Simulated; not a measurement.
**CoPdO2: one candidate structure**

Where does CoPdO2 go from the start given, structure reported for this formula (R-3m, No. 166)?

Program: an electronic-structure code. Level of theory: DFT PBEsol, scalar-relativistic, plane waves, PAW. These are calculated values, not measurements.

1 further run of the same task is left out (it didn't finish).

**1. Starting point**

The structure is trigonal, space group R-3m (No. 166). Conventional cell: a = 2.845 Å, b = 2.845 Å, c = 17.880 Å, α = 90.00°, β = 90.00°, γ = 120.00°. Around Co (site symmetry -3m) lie 6 O at 1.91 Å. Around Pd (site symmetry -3m) lie 2 O at 2.01 Å. O (site symmetry 3m) has 3 Co at 1.91 Å and 1 Pd at 2.01 Å as nearest neighbours.

As a file:

```
Co Pd O
1.0
     1.42250    0.82128    5.96000
    -1.42250    0.82128    5.96000
     0.00000   -1.64256    5.96000
Co Pd O
1 1 2
Cartesian
  0.0000 0.0000 8.9400
  0.0000 0.0000 0.0000
  0.0000 0.0000 2.0052
  0.0000 0.0000 15.8748
```

**2. Probe: one point at the start**

input.yaml reads:

```yaml
crystal:
  lattice:
    - [1.4224995077, 0.8212804737, 5.96]
    - [-1.4224995077, 0.8212804737, 5.96]
    - [0.0, -1.6425609474, 5.96]
  atoms:
    - { symbol: Co, position: [0.5, 0.5, 0.5], spin: 3.0 }
    - { symbol: Pd, position: [0.0, 0.0, 0.0] }
    - { symbol: O, position: [0.11215, 0.11215, 0.11215] }
    - { symbol: O, position: [0.88785, 0.88785, 0.88785] }
basis:
  ecutwfc: 420
kpoints:
  mp_grid: { grid: [6, 6, 6] }
hamiltonian:
  xc: pbesol
scf:
  occupations: { method: gaussian, width: 0.1 }
  lower_state_search: "off"
output:
  forces: true
  stress: true
  eigenvalues: true
  populations: true
magnetization:
  spin_polarized: true
```

Run with:

```console
$ dft run input.yaml --threads 1 --pin off --max-ram 2560MiB --backend cpu --events-out ev --progress --plain --runs-dir out
```

The log of the run, cut to the lines that bear on the results:

```text
Warning: RAYON_NUM_THREADS=1 ignored (pool sized by the plan → 1); use --threads N
[...]
Pseudopotentials: kind: paw
Pseudopotential: Co, paw, valence charge 17, recommended cutoff 420 eV (normal), Co.paw
Pseudopotential: Pd, paw, valence charge 18, recommended cutoff 420 eV (normal), Pd.paw
Pseudopotential: O, paw, valence charge 6, recommended cutoff 420 eV (normal), O.paw
Functional definition: PBEsol
[...]
Crystal: 4 atoms, lattice volume = 41.777 Å³
Basis set: ecut = 420 eV, 829 PW (Γ), FFT grids on a1−a3, a2−a3, a3, exchange–correlation on 40×40×90 points (8 copies of the dense FFT grid, shifted against one another)
Bands: 30, of which v1, the nominal top of the filled ones, is band 24 counted from 1 (23 counted from 0)
Symmetry: 12 space group operations
Space group: R-3m (ITA 166), of the structure as read, at distance tolerance 3.5e-5 Å
[...]
WARN: the starting moments were not kept: the SCF closed with an absolute magnetisation of 5.6e-6 μB, where they sum to 3 μB in size (1 site). That is at most 0.1 of that sum. Measured as dr2_m measures the in/out step, that magnetisation stands 1.9e-11 eV from none, at or under the [...]
Free energy (F): -13119.845955 eV
[...]
E sigma→0 (E₀):  -13119.843258 eV
Entropy (-TS):   -0.005394 eV (-1.349 meV/atom)
Fermi energy:    14.084145 eV
[...]
--- Forces (eV/Å), atoms counted from 1 ---
  atom   1  Co    -0.00000000    -0.00000000    -0.00000000
  atom   2  Pd    -0.00000000     0.00000000     0.00000000
  atom   3  O      0.00000000     0.00000000     0.28436422
  atom   4  O     -0.00000000    -0.00000000    -0.28436422
[...]
--- Stress (GPa, compression-positive) ---
       -8.061538       0.000000       0.000000
        0.000000      -8.061538      -0.000000
        0.000000      -0.000000     -10.546701
  P = ⅓ Tr σ = -8.8899 GPa (-88.899 kbar)
--- Band table (eV; the first three rows and the last of 64) ---
[...]
--- Löwdin populations: 4 sites ---
  site symbol       q [e]    m [muB]
     0     Co     15.9900    -0.0000
     1     Pd     17.0474     0.0000
     2      O      6.7346     0.0000
     3      O      6.7346     0.0000
  spilling = 0.010496 (of n_electrons = 47.000000)
```

It took 7.9 s on 1 thread of Intel Xeon Platinum 8223CL at 3.00GHz (Skylake/Cascade Lake), shared host; peak memory 0.39 GiB.

Site by site:

```
atom  Löwdin electrons
 Co1             15.99
 Pd2             17.05
  O3              6.73
  O4              6.73
```

The Löwdin counts miss 0.49 of the 47 electrons, which the atomic orbitals do not span, so they are no charges.

Read-out: pressure -8.9 GPa, largest force 0.28 eV/Å, gap on this mesh none (metal). With stress or forces this large, a rough relaxation on a coarse mesh goes ahead of the careful one.

**3. A loose first relaxation**

input.yaml, as its differences from that of step 2:

```diff
@@ -6,3 +6,3 @@
   atoms:
-    - { symbol: Co, position: [0.5, 0.5, 0.5], spin: 3.0 }
+    - { symbol: Co, position: [0.5, 0.5, 0.5] }
     - { symbol: Pd, position: [0.0, 0.0, 0.0] }
@@ -23,4 +23,6 @@
   eigenvalues: true
-  populations: true
-magnetization:
-  spin_polarized: true
+relax:
+  adjacent_minimum: "off"
+  f_tol: 0.04
+  max_steps: 70
+  cell: { stress_tol: 0.4 }
```

Run with:

```console
$ dft run input.yaml --threads 1 --pin off --max-ram 2560MiB --backend cpu --events-out ev --progress --plain --runs-dir out
```

The log of the run:

```text
Warning: RAYON_NUM_THREADS=1 ignored (pool sized by the plan → 1); use --threads N
basis.fft_grid_basis auto: the FFT boxes are laid along the combinations [[1, 0, -1], [0, 1, -1], [0, 0, 1]] of the cell's own vectors, 2.845, 2.845 and 6.182 Å long. The dense box has 20×20×45 points. Along the cell's own vectors, as sized, it would have 45×45×45, 5.06 times as many. Of the 12 symmetry operations that the crystal satisfies within crystal.symmetry.tolerance (time reversal apart; of a slab, those that keep its plane) the dense box along the cell's own vectors carries 12, and the one as laid loses 8 of those. basis.fft_grid_basis: typed keeps the cell's own vectors: state it where this run's energies or levels are differenced outside the engine with another run's, or held beside a run that keeps those vectors.
Engine: dft, x86_64-unknown-linux-gnu
[... 5 set-up lines as earlier in the session ...]
  exchange = pbesol_x
  correlation = pbesol_c
Crystal: 4 atoms, lattice volume = 41.777 Å³
Basis set: ecut = 420 eV, 829 PW (Γ), FFT grids on a1−a3, a2−a3, a3, exchange–correlation on 40×40×90 points (8 copies of the dense FFT grid, shifted against one another)
Bands: 29, of which v1, the nominal top of the filled ones, is band 24 counted from 1 (23 counted from 0)
[... 2 set-up lines as earlier in the session ...]
k-points: 32 of 216
Non-local potential: Co, projectors of the file, l = 0: 3, l = 1: 2, l = 2: 3, l = 3: 1
Non-local potential: Pd, projectors of the file, l = 0: 2, l = 1: 2, l = 2: 2, l = 3: 1
Non-local potential: O, projectors of the file, l = 0: 2, l = 1: 2, l = 2: 1
PAW form: soft (Blöchl's): semilocal exchange-correlation on the pseudo side does not see the compensation charge
PAW frozen core: Co, regenerated for the run's functional, and the local potential with it (the file was generated under x = pbe(κ = 0.804, μ = 0.2195149727645171), c = pbe(β = 0.06672455060314922))
PAW frozen core: Pd, regenerated for the run's functional, and the local potential with it (the file was generated under x = pbe(κ = 0.804, μ = 0.2195149727645171), c = pbe(β = 0.06672455060314922))
PAW frozen core: O, regenerated for the run's functional, and the local potential with it (the file was generated under x = pbe(κ = 0.804, μ = 0.2195149727645171), c = pbe(β = 0.06672455060314922))
PAW one-centre angular grid: Co, 590 points (default); XC on 64 Gauss nodes
PAW one-centre angular grid: Pd, 590 points (default); XC on 64 Gauss nodes
PAW one-centre angular grid: O, 110 points (default); XC on 64 Gauss nodes
Initial density: superposition of atomic densities (neutral atoms: chi_scale 0, normalization atom), corrected by the library's trained network
Initial wavefunctions: pseudopotential atomic-orbital guess
Functional: x = pbesol(κ = 0.804, μ = 0.12345679012345678), c = pbesol(β = 0.046)
SCF iter   1: F=—  HF=-13119.881888 eV  |F-HF|=—  |Δ(HF+E_count)|=         —  Δρ=2.07e-2  dr2=1.59e-1  ethr=1.77e-3  ⟨swp⟩=5.8  Hψ=3686  notcnv=0
preconditioner: auto → none  [insulator: Δε(μ)=0.380 eV  Ē_g=10.411 eV  σ=0.100 eV  W_gap=0.68  n_scr=16 (ndim 8)  ℏωp=32.0 eV  f_vac=0.008  D(μ)=0.92/eV (n_scr^D=2)  ε∞_Penn≈10.4]
SCF iter   2: F=—  HF=-13119.847829 eV  |F-HF|=—  |Δ(HF+E_count)|=   3.41e-2  Δρ=6.44e-3  dr2=1.85e-2  ethr=3.38e-4  ⟨swp⟩=2.2  Hψ=1632  notcnv=0  defer=37
SCF iter   3: F=—  HF=-13119.846176 eV  |F-HF|=—  |Δ(HF+E_count)|=   1.65e-3  Δρ=2.59e-3  dr2=3.56e-3  ethr=3.93e-5  ⟨swp⟩=1.0  Hψ=888  notcnv=0  defer=37
SCF iter   4: F=—  HF=-13119.845959 eV  |F-HF|=—  |Δ(HF+E_count)|=   2.17e-4  Δρ=4.22e-4  dr2=3.09e-5  ethr=7.58e-6  ⟨swp⟩=1.0  Hψ=888  notcnv=0  defer=37
SCF iter   5: F=—  HF=-13119.845955 eV  |F-HF|=—  |Δ(HF+E_count)|=   4.32e-6  Δρ=1.80e-4  dr2=9.30e-6  ethr=6.59e-8  ⟨swp⟩=2.0  Hψ=1644  notcnv=0  defer=37
SCF iter   6: F=—  HF=-13119.845955 eV  |F-HF|=—  |Δ(HF+E_count)|=   8.78e-7  Δρ=3.36e-5  dr2=1.20e-7  ethr=1.98e-8  ⟨swp⟩=1.8  Hψ=1221  notcnv=0  defer=37
SCF iter   7: F=-13119.845955 eV  HF=-13119.845955 eV  |F-HF|=2.78e-9  |Δ(HF+E_count)|=   7.17e-8  Δρ=4.56e-6  dr2=5.36e-9  ethr=2.13e-10  ⟨swp⟩=8.2  Hψ=3535  notcnv=0
SCF 1 converged in 7 iterations: F = -13119.845955 eV  dr2 = 5.36e-9
relax step   1: F+E_penalty+E_count = -13119.84595549 eV  Δ(F+E_penalty+E_count) = +0.000e0 eV  max|allowed force component| = 2.844e-1 eV/Å  Δτ_max = 0.0000 Å  P = -8.890 GPa  Ω = 41.777 Å³  (7 SCF iters, dr2 threshold 1.00e-7 eV, accepted)
Crystal: 4 atoms, lattice volume = 40.785 Å³
Basis set: ecut = 420 eV, 793 PW (Γ), FFT grids on a1−a3, a2−a3, a3, exchange–correlation on 40×40×90 points (8 copies of the dense FFT grid, shifted against one another)
Initial density: handed on by an earlier stage of this run
Initial wavefunctions: those handed on with the density
iter 1 solved again at ethr=1.13e-4 eV; its pass at ethr=3.10e-3 eV (dr2=5.32e-2 eV) is discarded
SCF iter   1: F=—  HF=-13119.893128 eV  |F-HF|=—  |Δ(HF+E_count)|=         —  Δρ=8.70e-3  dr2=5.30e-2  ethr=1.13e-4  ⟨swp⟩=1.0  Hψ=4203  notcnv=0
preconditioner: auto → none  [insulator: Δε(μ)=0.406 eV  Ē_g=10.652 eV  σ=0.100 eV  W_gap=0.67  n_scr=16 (ndim 8)  ℏωp=32.4 eV  f_vac=0.003  D(μ)=0.87/eV (n_scr^D=2)  ε∞_Penn≈10.2]
SCF iter   2: F=—  HF=-13119.889057 eV  |F-HF|=—  |Δ(HF+E_count)|=   4.07e-3  Δρ=2.53e-3  dr2=7.00e-3  ethr=1.13e-4  ⟨swp⟩=1.0  Hψ=928  notcnv=0
SCF iter   3: F=—  HF=-13119.888488 eV  |F-HF|=—  |Δ(HF+E_count)|=   5.69e-4  Δρ=6.41e-4  dr2=1.01e-4  ethr=1.49e-5  ⟨swp⟩=1.0  Hψ=928  notcnv=0
SCF iter   4: F=—  HF=-13119.888444 eV  |F-HF|=—  |Δ(HF+E_count)|=   4.40e-5  Δρ=2.41e-4  dr2=9.51e-6  ethr=2.15e-7  ⟨swp⟩=2.0  Hψ=1354  notcnv=0
SCF iter   5: F=—  HF=-13119.888445 eV  |F-HF|=—  |Δ(HF+E_count)|=   1.06e-6  Δρ=1.00e-4  dr2=5.20e-6  ethr=2.02e-8  ⟨swp⟩=2.3  Hψ=1268  notcnv=0
SCF iter   6: F=—  HF=-13119.888445 eV  |F-HF|=—  |Δ(HF+E_count)|=   1.86e-7  Δρ=4.06e-5  dr2=1.01e-6  ethr=1.11e-8  ⟨swp⟩=1.0  Hψ=928  notcnv=0
SCF iter   7: F=-13119.888445 eV  HF=-13119.888445 eV  |F-HF|=5.13e-8  |Δ(HF+E_count)|=   3.54e-8  Δρ=9.67e-6  dr2=5.78e-8  ethr=8.51e-10  ⟨swp⟩=4.1  Hψ=2795  notcnv=0
SCF 2 converged in 7 iterations: F = -13119.888445 eV  dr2 = 5.78e-8
relax step   2: F+E_penalty+E_count = -13119.88844486 eV  Δ(F+E_penalty+E_count) = -4.249e-2 eV  max|allowed force component| = 2.500e-1 eV/Å  Δτ_max = 0.0020 Å  P = -3.622 GPa  Ω = 40.785 Å³  energy of the carried Pulay correction = +4.546e-3 eV  (7 SCF iters, dr2 threshold 4.00e-7 eV, accepted)
Crystal: 4 atoms, lattice volume = 40.184 Å³
iter 1 solved again at ethr=1.80e-5 eV; its pass at ethr=3.10e-3 eV (dr2=8.48e-3 eV) is discarded
SCF iter   1: F=—  HF=-13119.900317 eV  |F-HF|=—  |Δ(HF+E_count)|=         —  Δρ=3.94e-3  dr2=8.40e-3  ethr=1.80e-5  ⟨swp⟩=1.0  Hψ=4201  notcnv=0
preconditioner: auto → none  [insulator: Δε(μ)=0.499 eV  Ē_g=10.784 eV  σ=0.100 eV  W_gap=0.70  n_scr=16 (ndim 8)  ℏωp=32.6 eV  f_vac=0.003  D(μ)=0.97/eV (n_scr^D=2)  ε∞_Penn≈10.1]
SCF iter   2: F=—  HF=-13119.899661 eV  |F-HF|=—  |Δ(HF+E_count)|=   6.56e-4  Δρ=1.17e-3  dr2=1.21e-3  ethr=1.79e-5  ⟨swp⟩=1.0  Hψ=928  notcnv=0
SCF iter   3: F=—  HF=-13119.899574 eV  |F-HF|=—  |Δ(HF+E_count)|=   8.65e-5  Δρ=4.80e-4  dr2=1.09e-4  ethr=2.58e-6  ⟨swp⟩=1.0  Hψ=929  notcnv=0
SCF iter   4: F=—  HF=-13119.899544 eV  |F-HF|=—  |Δ(HF+E_count)|=   2.98e-5  Δρ=1.05e-4  dr2=1.24e-6  ethr=2.32e-7  ⟨swp⟩=1.0  Hψ=928  notcnv=0
iter 5 did not close the SCF: its close was put off for the readings that it lacked (scf_convergence_deferred on its scf_iter line)
SCF iter   5: F=-13119.899544 eV  HF=-13119.899544 eV  |F-HF|=1.58e-7  |Δ(HF+E_count)|=   2.02e-7  Δρ=3.18e-5  dr2=2.38e-7  ethr=2.64e-9  ⟨swp⟩=2.0  Hψ=1562  notcnv=0
SCF iter   6: F=-13119.899544 eV  HF=-13119.899544 eV  |F-HF|=4.69e-10  |Δ(HF+E_count)|=   1.65e-9  Δρ=5.49e-6  dr2=3.45e-9  ethr=5.07e-10  ⟨swp⟩=2.6  Hψ=2945  notcnv=0
SCF 3 converged in 6 iterations: F = -13119.899544 eV  dr2 = 3.45e-9
relax step   3: F+E_penalty+E_count = -13119.89954413 eV  Δ(F+E_penalty+E_count) = -1.110e-2 eV  max|allowed force component| = 6.658e-2 eV/Å  Δτ_max = 0.0054 Å  P = +0.213 GPa  Ω = 40.184 Å³  energy of the carried Pulay correction = +7.355e-3 eV  (6 SCF iters, dr2 threshold 4.00e-7 eV, accepted)
Crystal: 4 atoms, lattice volume = 40.226 Å³
iter 1 solved again at ethr=3.23e-6 eV; its pass at ethr=3.10e-3 eV (dr2=1.52e-3 eV) is discarded
SCF iter   1: F=—  HF=-13119.899675 eV  |F-HF|=—  |Δ(HF+E_count)|=         —  Δρ=1.52e-3  dr2=1.52e-3  ethr=3.23e-6  ⟨swp⟩=1.0  Hψ=3290  notcnv=0
preconditioner: auto → none  [insulator: Δε(μ)=0.532 eV  Ē_g=10.774 eV  σ=0.100 eV  W_gap=0.74  n_scr=16 (ndim 8)  ℏωp=32.6 eV  f_vac=0.003  D(μ)=1.08/eV (n_scr^D=4)  ε∞_Penn≈10.2]
SCF iter   2: F=—  HF=-13119.899613 eV  |F-HF|=—  |Δ(HF+E_count)|=   6.25e-5  Δρ=6.13e-4  dr2=3.20e-4  ethr=3.23e-6  ⟨swp⟩=1.0  Hψ=928  notcnv=0
SCF iter   3: F=—  HF=-13119.899593 eV  |F-HF|=—  |Δ(HF+E_count)|=   2.00e-5  Δρ=2.08e-4  dr2=2.04e-5  ethr=6.81e-7  ⟨swp⟩=1.0  Hψ=928  notcnv=0
SCF iter   4: F=—  HF=-13119.899563 eV  |F-HF|=—  |Δ(HF+E_count)|=   2.95e-5  Δρ=3.64e-5  dr2=2.39e-7  ethr=4.34e-8  ⟨swp⟩=1.5  Hψ=1039  notcnv=0
iter 5 did not close the SCF: its close was put off for the readings that it lacked (scf_convergence_deferred on its scf_iter line)
SCF iter   5: F=-13119.899563 eV  HF=-13119.899563 eV  |F-HF|=8.55e-10  |Δ(HF+E_count)|=   2.08e-8  Δρ=9.90e-6  dr2=1.07e-8  ethr=5.09e-10  ⟨swp⟩=2.1  Hψ=1386  notcnv=0
SCF iter   6: F=-13119.899563 eV  HF=-13119.899563 eV  |F-HF|=1.91e-10  |Δ(HF+E_count)|=   3.30e-9  Δρ=1.56e-6  dr2=3.09e-10  ethr=2.28e-11  ⟨swp⟩=1.5  Hψ=2792  notcnv=0
SCF 4 converged in 6 iterations: F = -13119.899563 eV  dr2 = 3.09e-10
relax step   4: F+E_penalty+E_count = -13119.89956305 eV  Δ(F+E_penalty+E_count) = -1.892e-5 eV  max|allowed force component| = 1.775e-2 eV/Å  Δτ_max = 0.0022 Å  P = +0.051 GPa  Ω = 40.226 Å³  energy of the carried Pulay correction = +7.159e-3 eV  (6 SCF iters, dr2 threshold 2.77e-7 eV, accepted)
Initial wavefunctions: pseudopotential atomic-orbital guess (no wavefunctions were taken with the density)
iter 1 solved again at ethr=5.22e-8 eV; its pass at ethr=3.10e-3 eV (dr2=2.45e-5 eV) is discarded
SCF iter   1: F=—  HF=-13119.893340 eV  |F-HF|=—  |Δ(HF+E_count)|=         —  Δρ=3.49e-4  dr2=7.74e-6  ethr=5.22e-8  ⟨swp⟩=3.6  Hψ=6111  notcnv=0
preconditioner: auto → none  [insulator: Δε(μ)=0.525 eV  Ē_g=10.774 eV  σ=0.100 eV  W_gap=0.74  n_scr=16 (ndim 8)  ℏωp=32.6 eV  f_vac=0.004  D(μ)=1.05/eV (n_scr^D=4)  ε∞_Penn≈10.2]
SCF iter   2: F=—  HF=-13119.893314 eV  |F-HF|=—  |Δ(HF+E_count)|=   2.56e-5  Δρ=1.72e-4  dr2=2.09e-6  ethr=1.65e-8  ⟨swp⟩=2.0  Hψ=1188  notcnv=0
SCF iter   3: F=—  HF=-13119.893310 eV  |F-HF|=—  |Δ(HF+E_count)|=   4.43e-6  Δρ=3.70e-5  dr2=2.52e-7  ethr=4.45e-9  ⟨swp⟩=2.0  Hψ=1675  notcnv=0
SCF iter   4: F=—  HF=-13119.893310 eV  |F-HF|=—  |Δ(HF+E_count)|=   5.80e-8  Δρ=6.11e-6  dr2=6.13e-9  ethr=5.37e-10  ⟨swp⟩=2.1  Hψ=1633  notcnv=0
iter 5 did not close the SCF: its close was put off for the readings that it lacked (scf_convergence_deferred on its scf_iter line)
SCF iter   5: F=-13119.893310 eV  HF=-13119.893310 eV  |F-HF|=1.22e-10  |Δ(HF+E_count)|=   2.00e-9  Δρ=1.54e-6  dr2=3.80e-10  ethr=1.30e-11  ⟨swp⟩=2.1  Hψ=1349  notcnv=0
SCF iter   6: F=-13119.893310 eV  HF=-13119.893310 eV  |F-HF|=1.27e-11  |Δ(HF+E_count)|=  3.27e-11  Δρ=4.32e-7  dr2=3.20e-11  ethr=1.00e-12  ⟨swp⟩=2.0  Hψ=3039  notcnv=0
SCF 5 converged in 6 iterations: F = -13119.893310 eV  dr2 = 3.20e-11
relax step   5: F+E_penalty+E_count = -13119.89330951 eV  Δ(F+E_penalty+E_count) = +6.254e-3 eV  max|allowed force component| = 1.707e-2 eV/Å  Δτ_max = 0.0000 Å  P = -0.190 GPa  Ω = 40.226 Å³  stress off target by 2.23e-1 GPa  SCF on the basis re-selected at this cell (its energy is not comparable with the rows above)  (6 SCF iters)
basis re-selected at this cell: Δ(F+E_penalty+E_count) = +6.254e-3 eV, ΔP = -0.241 GPa vs the last step (what re-selecting the basis moved, of the pressure what is left beyond the Pulay correction that the steps carried, after the strain that the cell walked since its last selection, with what the two solves' SCF thresholds leave and, on support functions, any second-order correction that the steps lacked; it is no measure of the basis error at this ecutwfc). This SCF's stress stands 2.23e-1 GPa from its target on what of the cell is left free (relax.cell.stress_tol is 4.00e-1 GPa) and its largest allowed force component is 1.71e-2 eV/Å (relax.f_tol is 4.00e-2 eV/Å): within both
SCF converged after 6 iterations
Free energy (F): -13119.893310 eV
Harris-Foulkes:  -13119.893310 eV  (|F-HF|=1.27e-11)
Internal energy: -13119.888070 eV  (E = F + TS)
E sigma→0 (E₀):  -13119.890690 eV
Entropy (-TS):   -0.005239 eV (-1.310 meV/atom)
Fermi energy:    14.917636 eV
--- Per-component energies (eV) ---
  E_band       = -478.087267
  E_kinetic    = 1313.487835
  E_local      = -5945.797753  (includes V_loc(G=0)·N_el)
  E_nonlocal   = 772.574661
  E_hartree    = 2432.012515
  E_xc         = -469.483479
  E_vxc        = -600.629162  (∫ρ·V_xc dr)
  E_paw        = -5469.012730  (= ΣΔE_a)
  E_vpaw       = -881.752841  (= ΣTr[D̂ρ^β])
  E_aug_tail   = 0.004939  (compensation charges beyond the density's cutoff)
  E_ewald      = -5754.235577
  E_core_change = 0.561519  (= ΣΔE_core)
  E_smearing   = -0.005239  (= −TS)
  E_closure    = 0.000000  (closes the sum)
  Σ components = -13119.893310   (vs F -13119.893310, Δ=0.00e0)
--- Forces (eV/Å), atoms counted from 1 ---
  atom   1  Co     0.00000000     0.00000000    -0.00000000
  atom   2  Pd     0.00000000    -0.00000000    -0.00000000
  atom   3  O     -0.00000000    -0.00000000     0.01706964
  atom   4  O      0.00000000     0.00000000    -0.01706964
  max |Σ_I F_I| component: 3.47e-18 eV/Å
--- Stress (GPa, compression-positive) ---
       -0.173169       0.000000       0.000000
        0.000000      -0.173169      -0.000000
        0.000000      -0.000000      -0.223328
  P = ⅓ Tr σ = -0.1899 GPa (-1.899 kbar)
--- Band table (eV; the first three rows and the last of 32) ---
  k-point 0: bands = ["-80.0279", "-69.3036", "-43.4516", "-43.4516", "-43.4010", "-35.4325", "-34.7268", "-34.7268", "-6.0656", "-4.0159", "6.2514", "8.8085", "8.8085", "9.8955", "11.0912", "12.2551", "12.2551", "12.5402", "12.5402", "13.4540", "13.4540", "13.6981", "13.6981", "14.1947", "17.3487", "17.3487", "18.2156", "21.4962", "24.6752"]
  k-point 1: bands = ["-80.0258", "-69.2970", "-43.4729", "-43.4566", "-43.3976", "-35.4248", "-34.7889", "-34.7421", "-5.7324", "-3.9996", "6.6072", "8.1884", "8.9726", "10.1590", "11.0837", "11.4960", "11.6217", "12.3686", "13.0550", "13.0589", "13.4570", "13.8954", "14.2695", "14.3276", "16.7805", "17.1214", "18.5787", "22.7679", "25.4056"]
  k-point 2: bands = ["-80.0217", "-69.2837", "-43.5153", "-43.4666", "-43.3909", "-35.4096", "-34.9120", "-34.7727", "-4.9546", "-4.0130", "7.2705", "7.5280", "8.8211", "9.2999", "10.6517", "10.6736", "11.0241", "12.8898", "13.3463", "13.5303", "14.1988", "14.2660", "14.5434", "14.6504", "16.4332", "16.8808", "18.8024", "24.9087", "25.6892"]
  k-point 31: bands = ["-80.0279", "-69.3036", "-43.4516", "-43.4516", "-43.4010", "-35.4326", "-34.7268", "-34.7268", "-5.8926", "-4.3035", "7.4944", "8.9124", "8.9124", "9.1833", "9.9344", "11.6196", "11.6196", "12.5503", "12.5503", "13.5629", "13.5629", "14.4141", "14.4141", "14.7090", "17.0278", "17.0278", "19.3911", "20.4260", "24.3869"]
--- Relaxed structure (4 steps of the walk, 4 accepted, 1 SCFs on fresh bases) ---
  F+E_penalty+E_count = -13119.89330951 eV   max|allowed force component| = 1.707e-2 eV/Å   (the final SCF, on the basis selected at the relaxed cell)
  cell:  # Å, volume = 40.2257 Å³
    - [1.4054897246295988, 0.811459870858152, 5.87837987722809]
    - [-1.4054897246295988, 0.811459870858152, 5.87837987722809]
    - [-9.897819092480773e-35, -1.622919741716304, 5.87837987722809]
  atoms:
    - { symbol: Co, position: [0.5, 0.5, 0.5] }
    - { symbol: Pd, position: [-6.43333132772357e-35, -7.420554107186415e-35, 5.775320231943389e-35] }
    - { symbol: O, position: [0.11246061985435488, 0.11246061985435488, 0.11246061985435488] }
    - { symbol: O, position: [0.8875393801456454, 0.8875393801456454, 0.8875393801456454] }
```

Wall time 10 s (1 thread of Intel Xeon Platinum 8223CL at 3.00GHz (Skylake/Cascade Lake), shared host); peak memory 0.38 GiB.

The steps of the relaxation:

| step | E - E(step 1) (eV/cell) | largest force component (eV/Å) | pressure (GPa) | volume (Å³) |
| --- | --- | --- | --- | --- |
| 1 | 0.0000 | 0.2844 | -8.89 | 41.78 |
| 2 | -0.0425 | 0.2500 | -3.62 | 40.79 |
| 3 | -0.0536 | 0.0666 | 0.21 | 40.18 |
| 4 | -0.0536 | 0.0178 | 0.05 | 40.23 |
| 5 | -0.0474 | 0.0171 | -0.19 | 40.23 |

Step 1 is the start. Step 5 repeats the geometry before it on a plane-wave basis chosen anew for that cell, so its energy need not be comparable with the rows above.

Lengths and angles in the start's conventional setting:

|  | before | after | change |
| --- | --- | --- | --- |
| a (Å) | 2.845 | 2.811 | -1.2 % |
| b (Å) | 2.845 | 2.811 | -1.2 % |
| c (Å) | 17.880 | 17.635 | -1.4 % |
| volume (Å³/atom) | 10.44 | 10.06 | -3.7 % |
| shortest distance (Å) | 1.910 | 1.884 | -1.4 % |
| space group (0.01 Å) | R-3m | R-3m | same |

Forces and stress were held to the start's 12 operations: a distortion of lower symmetry was not tested.

[end of part 1 of 2]
